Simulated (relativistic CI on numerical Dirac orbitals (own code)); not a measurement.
**Ions of darmstadtium: ground levels and radial parameters**

Aim: one configuration for each member; how do the lowest level, the moment, the spin-orbit parameter and the size of the open shell change?

The numbers are computed with relativistic CI on numerical Dirac orbitals (own code) version 3 (Dirac-Coulomb-Breit CI, KLI orbitals optimised for each configuration, model QED (radiative potential, 1s self-energy scaled to tabulated hydrogen-like ionisation energies), valence Slater integrals scaled by 0.9), except any that are marked as measured or tabulated.

### Step 1. Starting point

| Item | Value |
| --- | --- |
| members | Ds⁸⁺ [Rn] 5f14 6d2, Ds⁹⁺ [Rn] 5f14 6d, Ds¹¹⁺ [Rn] 5f13, Ds¹²⁺ [Rn] 5f12, Ds¹³⁺ [Rn] 5f11, Ds¹⁴⁺ [Rn] 5f10, Ds¹⁵⁺ [Rn] 5f9 |
| Slater scale | 0.9 |

### Step 2. Ds⁸⁺, [Rn] 5f14 6d2

Settings of the run:

```ini
atom Ds  Z=110  charge=8  electrons=102
nucleus A=282  rms_radius_fm=6.0522
hamiltonian dirac-coulomb  breit=on  qed=on  c_scale=1
orbitals kli  potential=per-configuration
slater_scale 0.9
correlation none
mixing on
configurations
  [Rn] 5f14 6d2
end
```

On the command line:

```
$ python run_levels.py task.json out
```

task.json lists these runs, among others, and the program works through them in turn.

Results of the run (chosen fields of its result record, rounded):

```text
status: converged
levels [i, E_cm, J2, conf, term, w_term, jj, w_jj, g, tau_s]:
  - [0, 0, 4, "6d2", "3F", 0.7947, "6d3/2^2", 0.9794, 0.7445, "-"]
  - [1, 18969.726, 0, "6d2", "3P", 0.7972, "6d3/2^2", 0.9534, "-", 0.9635]
  - [2, 26748.15, 6, "6d2", "3F", 1, "6d3/2 6d5/2", 1, 1.083, 0.002578]
  - [3, 36321.164, 4, "6d2", "3P", 0.4846, "6d3/2 6d5/2", 0.9774, 1.189, 0.004416]
  - [4, 38331.325, 8, "6d2", "1G", 0.5192, "6d3/2 6d5/2", 0.9112, 1.12, 0.06265]
  - [5, 39242.885, 2, "6d2", "3P", 1, "6d3/2 6d5/2", 1, 1.501, 0.006615]
  - [6, 62192.122, 8, "6d2", "3F", 0.5192, "6d5/2^2", 0.9112, 1.13, 0.001726]
  - [7, 67746.656, 4, "6d2", "3P", 0.4945, "6d5/2^2", 0.9956, 1.232, 0.001535]
lines, the strongest and those to the lowest levels [upper, lower, type, S_au, A_per_s, branching]:
  - [2, 0, "M1", 5.257, 387.7, 0.9996]
  - [3, 0, "M1", 0.8478, 219.1, 0.9678]
  - [4, 2, "M1", 3.235, 15.07, 0.944]
  - [5, 0, "M1", 0.05127, 27.86, 0.1843]
  - [5, 1, "M1", 1.581, 118.5, 0.7836]
n_levels_all: 9
total_energy [Ha]: -44894.721117
configurations [conf, odd, states, E_av_cm, breit_Ha, qed_Ha, corr_Ha]:
  - ["6d2", 0, 45, 40879.7, 74.12, 53.21, "-"]
radial 6d2 [Ha, bohr]: {"<r^-3>(6d)": 30.04, "<r^1>(6d)": 1.487, "<r^2>(6d)": 2.467, "<r^4>(6d)": 8.6781, "F2(6d,6d)": 0.33251, "F4(6d,6d)": 0.22842, "zeta(6d)": 0.054165}
```

Run time: 0.13 s. Hardware: 1 thread, shared host.

### Step 3. Ds⁹⁺, [Rn] 5f14 6d

Settings of the run:

```ini
atom Ds  Z=110  charge=9  electrons=101
nucleus A=282  rms_radius_fm=6.0522
hamiltonian dirac-coulomb  breit=on  qed=on  c_scale=1
orbitals kli  potential=per-configuration
slater_scale 0.9
correlation none
mixing on
configurations
  [Rn] 5f14 6d
end
```

From the record:

```text
status: converged
levels [i, E_cm, J2, conf, term, w_term, jj, w_jj, g, tau_s]:
  - [0, 0, 3, "6d", "2D", 1, "6d3/2", 1, 0.7988, "-"]
  - [1, 31836.355, 5, "6d", "2D", 1, "6d5/2", 1, 1.2, 0.002887]
lines, the strongest and those to the lowest levels [upper, lower, type, S_au, A_per_s, branching]:
  - [1, 0, "M1", 2.38, 345.2, 0.9967]
n_levels_all: 2
total_energy [Ha]: -44890.585397
configurations [conf, odd, states, E_av_cm, breit_Ha, qed_Ha, corr_Ha]:
  - ["6d", 0, 10, 19101.8, 74.12, 53.21, "-"]
radial 6d [Ha, bohr]: {"<r^-3>(6d)": 31.979, "<r^1>(6d)": 1.4537, "<r^2>(6d)": 2.3538, "<r^4>(6d)": 7.8187, "zeta(6d)": 0.057907}
```

Wall time 0.13 s (1 thread, shared host).

### Step 4. Ds¹¹⁺, [Rn] 5f13

Settings of the run:

```ini
atom Ds  Z=110  charge=11  electrons=99
nucleus A=282  rms_radius_fm=6.0522
hamiltonian dirac-coulomb  breit=on  qed=on  c_scale=1
orbitals kli  potential=per-configuration
slater_scale 0.9
correlation none
mixing on
configurations
  [Rn] 5f13
end
```

From the record:

```text
status: converged
levels [i, E_cm, J2, conf, term, w_term, jj, w_jj, g, tau_s]:
  - [0, 0, 7, "5f13", "2F*", 1, "5f7/2^7", 1, 1.141, "-"]
  - [1, 42915.806, 5, "5f13", "2F*", 1, "5f5/2^5 5f7/2^8", 1, 0.8546, 0.0008234]
lines, the strongest and those to the lowest levels [upper, lower, type, S_au, A_per_s, branching]:
  - [1, 0, "M1", 3.417, 1214, 0.9998]
n_levels_all: 2
total_energy [Ha]: -44878.141537
configurations [conf, odd, states, E_av_cm, breit_Ha, qed_Ha, corr_Ha]:
  - ["5f13", 1, 14, 18392.5, 74.13, 53.21, "-"]
radial 5f13 [Ha, bohr]: {"<r^-3>(5f)": 28.671, "<r^1>(5f)": 0.72982, "<r^2>(5f)": 0.61483, "<r^4>(5f)": 0.60726, "<r^6>(5f)": 0.89559, "zeta(5f)": 0.055789}
```

Wall time 0.11 s (1 thread, shared host).

### Step 5. Ds¹²⁺, [Rn] 5f12

Changes to the settings of step 4:

```diff
@@ -1,2 +1,2 @@
-atom Ds  Z=110  charge=11  electrons=99
+atom Ds  Z=110  charge=12  electrons=98
 nucleus A=282  rms_radius_fm=6.0522
@@ -8,3 +8,3 @@
 configurations
-  [Rn] 5f13
+  [Rn] 5f12
 end
```

From the record:

```text
status: converged
levels [i, E_cm, J2, conf, term, w_term, jj, w_jj, g, tau_s]:
  - [0, 0, 12, "5f12", "3H", 0.9509, "5f7/2^6", 0.9733, 1.157, "-"]
  - [1, 5275.6082, 8, "5f12", "3F", 0.6055, "5f7/2^6", 0.9995, 1.141, 5.001e+04]
  - [2, 23416.864, 4, "5f12", "1D", 0.5211, "5f7/2^6", 0.9611, 1.029, 42.55]
  - [3, 41375.985, 10, "5f12", "3H", 1, "5f5/2^5 5f7/2^7", 1, 1.031, 0.000545]
  - [4, 47803.607, 8, "5f12", "3F", 0.3533, "5f5/2^5 5f7/2^7", 0.9918, 1.027, 0.001272]
  - [5, 49055.822, 6, "5f12", "3F", 1, "5f5/2^5 5f7/2^7", 1, 1.081, 0.0007015]
  - [6, 53180.995, 0, "5f12", "3P", 0.6825, "5f7/2^6", 0.9346, "-", 1.106]
  - [7, 65733.415, 4, "5f12", "3P", 0.5727, "5f5/2^5 5f7/2^7", 0.905, 1.143, 0.0009103]
lines, the strongest and those to the lowest levels [upper, lower, type, S_au, A_per_s, branching]:
  - [3, 0, "M1", 10.27, 1784, 0.9723]
  - [3, 1, "M1", 0.4401, 50.78, 0.02767]
  - [4, 1, "M1", 3.396, 782.9, 0.996]
  - [5, 1, "M1", 4.073, 1317, 0.924]
  - [5, 2, "M1", 1.667, 108.2, 0.07593]
n_levels_all: 13
total_energy [Ha]: -44869.455184
configurations [conf, odd, states, E_av_cm, breit_Ha, qed_Ha, corr_Ha]:
  - ["5f12", 0, 91, 48426.8, 74.13, 53.22, "-"]
radial 5f12 [Ha, bohr]: {"<r^-3>(5f)": 29.531, "<r^1>(5f)": 0.71942, "<r^2>(5f)": 0.59606, "<r^4>(5f)": 0.56382, "<r^6>(5f)": 0.78567, "F2(5f,5f)": 0.64381, "F4(5f,5f)": 0.43182, "F6(5f,5f)": 0.32195, "zeta(5f)": 0.0575}
```

It took 0.12 s on 1 thread, shared host.

### Step 6. Ds¹³⁺, [Rn] 5f11

Changes to the settings of step 5:

```diff
@@ -1,2 +1,2 @@
-atom Ds  Z=110  charge=12  electrons=98
+atom Ds  Z=110  charge=13  electrons=97
 nucleus A=282  rms_radius_fm=6.0522
@@ -8,3 +8,3 @@
 configurations
-  [Rn] 5f12
+  [Rn] 5f11
 end
```

From the record:

```text
status: converged
levels [i, E_cm, J2, conf, term, w_term, jj, w_jj, g, tau_s]:
  - [0, 0, 15, "5f11", "4I*", 0.8245, "5f7/2^5", 0.9404, 1.174, "-"]
  - [1, 14441.322, 9, "5f11", "2G*", 0.4462, "5f7/2^5", 0.9866, 1.148, "-"]
  - [2, 19697.113, 11, "5f11", "2H*", 0.5211, "5f7/2^5", 0.9331, 1.132, 11.62]
  - [3, 23643.107, 3, "5f11", "2P*", 0.3792, "5f7/2^5", 0.981, 1.205, "-"]
  - [4, 39595.734, 5, "5f11", "2D*", 0.5703, "5f7/2^5", 0.8959, 1.15, 0.2277]
  - [5, 40389.945, 13, "5f11", "4I*", 0.9445, "5f5/2^5 5f7/2^6", 0.9766, 1.097, 0.0004578]
  - [6, 48526.039, 7, "5f11", "2F*", 0.4105, "5f7/2^5", 0.8575, 1.158, 0.05859]
  - [7, 53628.51, 9, "5f11", "2H*", 0.3738, "5f5/2^5 5f7/2^6", 0.9748, 1.022, 0.0007278]
lines, the strongest and those to the lowest levels [upper, lower, type, S_au, A_per_s, branching]:
  - [2, 1, "M1", 0.2125, 0.06934, 0.8059]
  - [5, 0, "M1", 16.89, 2144, 0.9816]
  - [6, 1, "M1", 0.1161, 15.5, 0.908]
  - [7, 1, "M1", 6.025, 977.9, 0.7117]
  - [7, 2, "M1", 3.757, 395.9, 0.2881]
n_levels_all: 41
total_energy [Ha]: -44859.790497
configurations [conf, odd, states, E_av_cm, breit_Ha, qed_Ha, corr_Ha]:
  - ["5f11", 1, 364, 86196.8, 74.14, 53.22, "-"]
radial 5f11 [Ha, bohr]: {"<r^-3>(5f)": 30.401, "<r^1>(5f)": 0.70955, "<r^2>(5f)": 0.57866, "<r^4>(5f)": 0.5257, "<r^6>(5f)": 0.69513, "F2(5f,5f)": 0.65362, "F4(5f,5f)": 0.43916, "F6(5f,5f)": 0.32778, "zeta(5f)": 0.05924}
```

Wall time 0.11 s (1 thread, shared host).

### Step 7. Ds¹⁴⁺, [Rn] 5f10

Changes to the settings of step 6:

```diff
@@ -1,2 +1,2 @@
-atom Ds  Z=110  charge=13  electrons=97
+atom Ds  Z=110  charge=14  electrons=96
 nucleus A=282  rms_radius_fm=6.0522
@@ -8,3 +8,3 @@
 configurations
-  [Rn] 5f11
+  [Rn] 5f10
 end
```

From the record:

```text
status: converged
levels [i, E_cm, J2, conf, term, w_term, jj, w_jj, g, tau_s]:
  - [0, 0, 16, "5f10", "5I", 0.5977, "5f7/2^4", 0.928, 1.188, "-"]
  - [1, 19472.05, 10, "5f10", "3G", 0.4661, "5f7/2^4", 0.9523, 1.182, "-"]
  - [2, 22711.165, 4, "5f10", "3D", 0.2896, "5f7/2^4", 0.9822, 1.2, "-"]
  - [3, 30535.207, 12, "5f10", "3H", 0.4602, "5f7/2^4", 0.8229, 1.168, 0.659]
  - [4, 36126.808, 8, "5f10", "3F", 0.4765, "5f7/2^4", 0.8753, 1.202, 6.979]
  - [5, 39012.332, 8, "5f10", "3F", 0.3521, "5f7/2^4", 0.8914, 1.108, 0.3067]
  - [6, 40529.915, 14, "5f10", "5I", 0.7988, "5f5/2^5 5f7/2^5", 0.9493, 1.144, 0.0004137]
  - [7, 51567.397, 4, "5f10", "1D", 0.2495, "5f7/2^4", 0.7133, 1.253, 0.0207]
lines, the strongest and those to the lowest levels [upper, lower, type, S_au, A_per_s, branching]:
  - [3, 0, "E2", 0.6175, 0.1412, 0.09307]
  - [3, 1, "M1", 0.4896, 1.376, 0.9065]
  - [5, 1, "M1", 0.1444, 3.229, 0.9902]
  - [6, 0, "M1", 20.11, 2408, 0.996]
  - [7, 2, "M1", 0.3721, 48.23, 0.9982]
n_levels_all: 107
total_energy [Ha]: -44849.0701
configurations [conf, odd, states, E_av_cm, breit_Ha, qed_Ha, corr_Ha]:
  - ["5f10", 0, 1001, 120284, 74.15, 53.22, "-"]
radial 5f10 [Ha, bohr]: {"<r^-3>(5f)": 31.281, "<r^1>(5f)": 0.70016, "<r^2>(5f)": 0.56245, "<r^4>(5f)": 0.49194, "<r^6>(5f)": 0.61952, "F2(5f,5f)": 0.66312, "F4(5f,5f)": 0.44627, "F6(5f,5f)": 0.33342, "zeta(5f)": 0.061006}
```

Run time: 0.12 s. Hardware: 1 thread, shared host.

### Step 8. Ds¹⁵⁺, [Rn] 5f9

Changes to the settings of step 7:

```diff
@@ -1,2 +1,2 @@
-atom Ds  Z=110  charge=14  electrons=96
+atom Ds  Z=110  charge=15  electrons=95
 nucleus A=282  rms_radius_fm=6.0522
@@ -8,3 +8,3 @@
 configurations
-  [Rn] 5f10
+  [Rn] 5f9
 end
```

From the record:

```text
status: converged
levels [i, E_cm, J2, conf, term, w_term, jj, w_jj, g, tau_s]:
  - [0, 0, 15, "5f9", "6H*", 0.4105, "5f7/2^3", 0.883, 1.218, "-"]
  - [1, 12538.341, 9, "5f9", "4F*", 0.3868, "5f7/2^3", 0.9116, 1.225, "-"]
  - [2, 16141.801, 11, "5f9", "4G*", 0.4045, "5f7/2^3", 0.8486, 1.236, 166.2]
  - [3, 22805.075, 3, "5f9", "4D*", 0.2736, "5f7/2^3", 0.9375, 1.186, "-"]
  - [4, 36980.36, 5, "5f9", "2D*", 0.2614, "5f7/2^3", 0.8226, 1.105, 0.5926]
  - [5, 38025.586, 13, "5f9", "6H*", 0.6449, "5f5/2^5 5f7/2^4", 0.8944, 1.214, 0.0004803]
  - [6, 40169.714, 7, "5f9", "2F*", 0.2685, "5f7/2^3", 0.6585, 1.186, 0.1735]
  - [7, 45010.684, 15, "5f9", "6H*", 0.3572, "5f5/2^5 5f7/2^4", 0.8429, 1.111, 0.0004898]
lines, the strongest and those to the lowest levels [upper, lower, type, S_au, A_per_s, branching]:
  - [2, 0, "E2", 0.5494, 0.00562, 0.9342]
  - [5, 0, "M1", 18.8, 1992, 0.9566]
  - [5, 2, "M1", 4.472, 90.29, 0.04336]
  - [6, 1, "M1", 0.0799, 5.683, 0.986]
  - [7, 0, "M1", 13.27, 2040, 0.999]
n_levels_all: 198
total_energy [Ha]: -44837.238682
configurations [conf, odd, states, E_av_cm, breit_Ha, qed_Ha, corr_Ha]:
  - ["5f9", 1, 2002, 143930, 74.15, 53.23, "-"]
radial 5f9 [Ha, bohr]: {"<r^-3>(5f)": 32.171, "<r^1>(5f)": 0.69118, "<r^2>(5f)": 0.54729, "<r^4>(5f)": 0.46181, "<r^6>(5f)": 0.55563, "F2(5f,5f)": 0.67235, "F4(5f,5f)": 0.45316, "F6(5f,5f)": 0.33891, "zeta(5f)": 0.062798}
```

Run time: 0.13 s. Hardware: 1 thread, shared host.

### Step 9. All members side by side

```csv
ion,open shell,lowest level,LS (%),g,moment (μB),ζ (cm⁻¹),F² (cm⁻¹),<r> (bohr)
Ds⁸⁺,6d,3F2,79,0.744,1.82,11890,72978,1.49
Ds⁹⁺,6d,2D3/2,100,0.799,1.55,12710,-,1.45
Ds¹¹⁺,5f,2F°7/2,100,1.141,4.53,12240,-,0.730
Ds¹²⁺,5f,3H6,95,1.157,7.50,12620,141299,0.719
Ds¹³⁺,5f,4I°15/2,82,1.174,9.37,13000,143453,0.710
Ds¹⁴⁺,5f,5I8,60,1.188,10.08,13390,145539,0.700
Ds¹⁵⁺,5f,6H°15/2 + 4I°,41,1.218,9.72,13780,147565,0.691
```

ζ, F² and <r> are unscaled and averaged over j; the moment is g√(J(J+1)) of the lowest level.

### Step 10. What came out

| quantity | value |
| --- | --- |
| lowest levels | Ds⁸⁺ 3F2, Ds⁹⁺ 2D3/2, Ds¹¹⁺ 2F°7/2, Ds¹²⁺ 3H6, Ds¹³⁺ 4I°15/2, Ds¹⁴⁺ 5I8, Ds¹⁵⁺ 6H°15/2 + 4I° |
| largest moment | 10.08 μB (Ds¹⁴⁺) |
| ζ, first and last | 6d 11900, 5f 13800 cm⁻¹ |
| <r>, first and last | 6d 1.49, 5f 0.691 bohr |

In words: The open shell changes along the series (6d, 5f), so ζ and <r> compare only within one shell. The largest moment belongs to Ds¹⁴⁺. For Ds¹⁴⁺, Ds¹⁵⁺ the LS label holds under 70 % of the lowest level: spin-orbit coupling mixes terms.
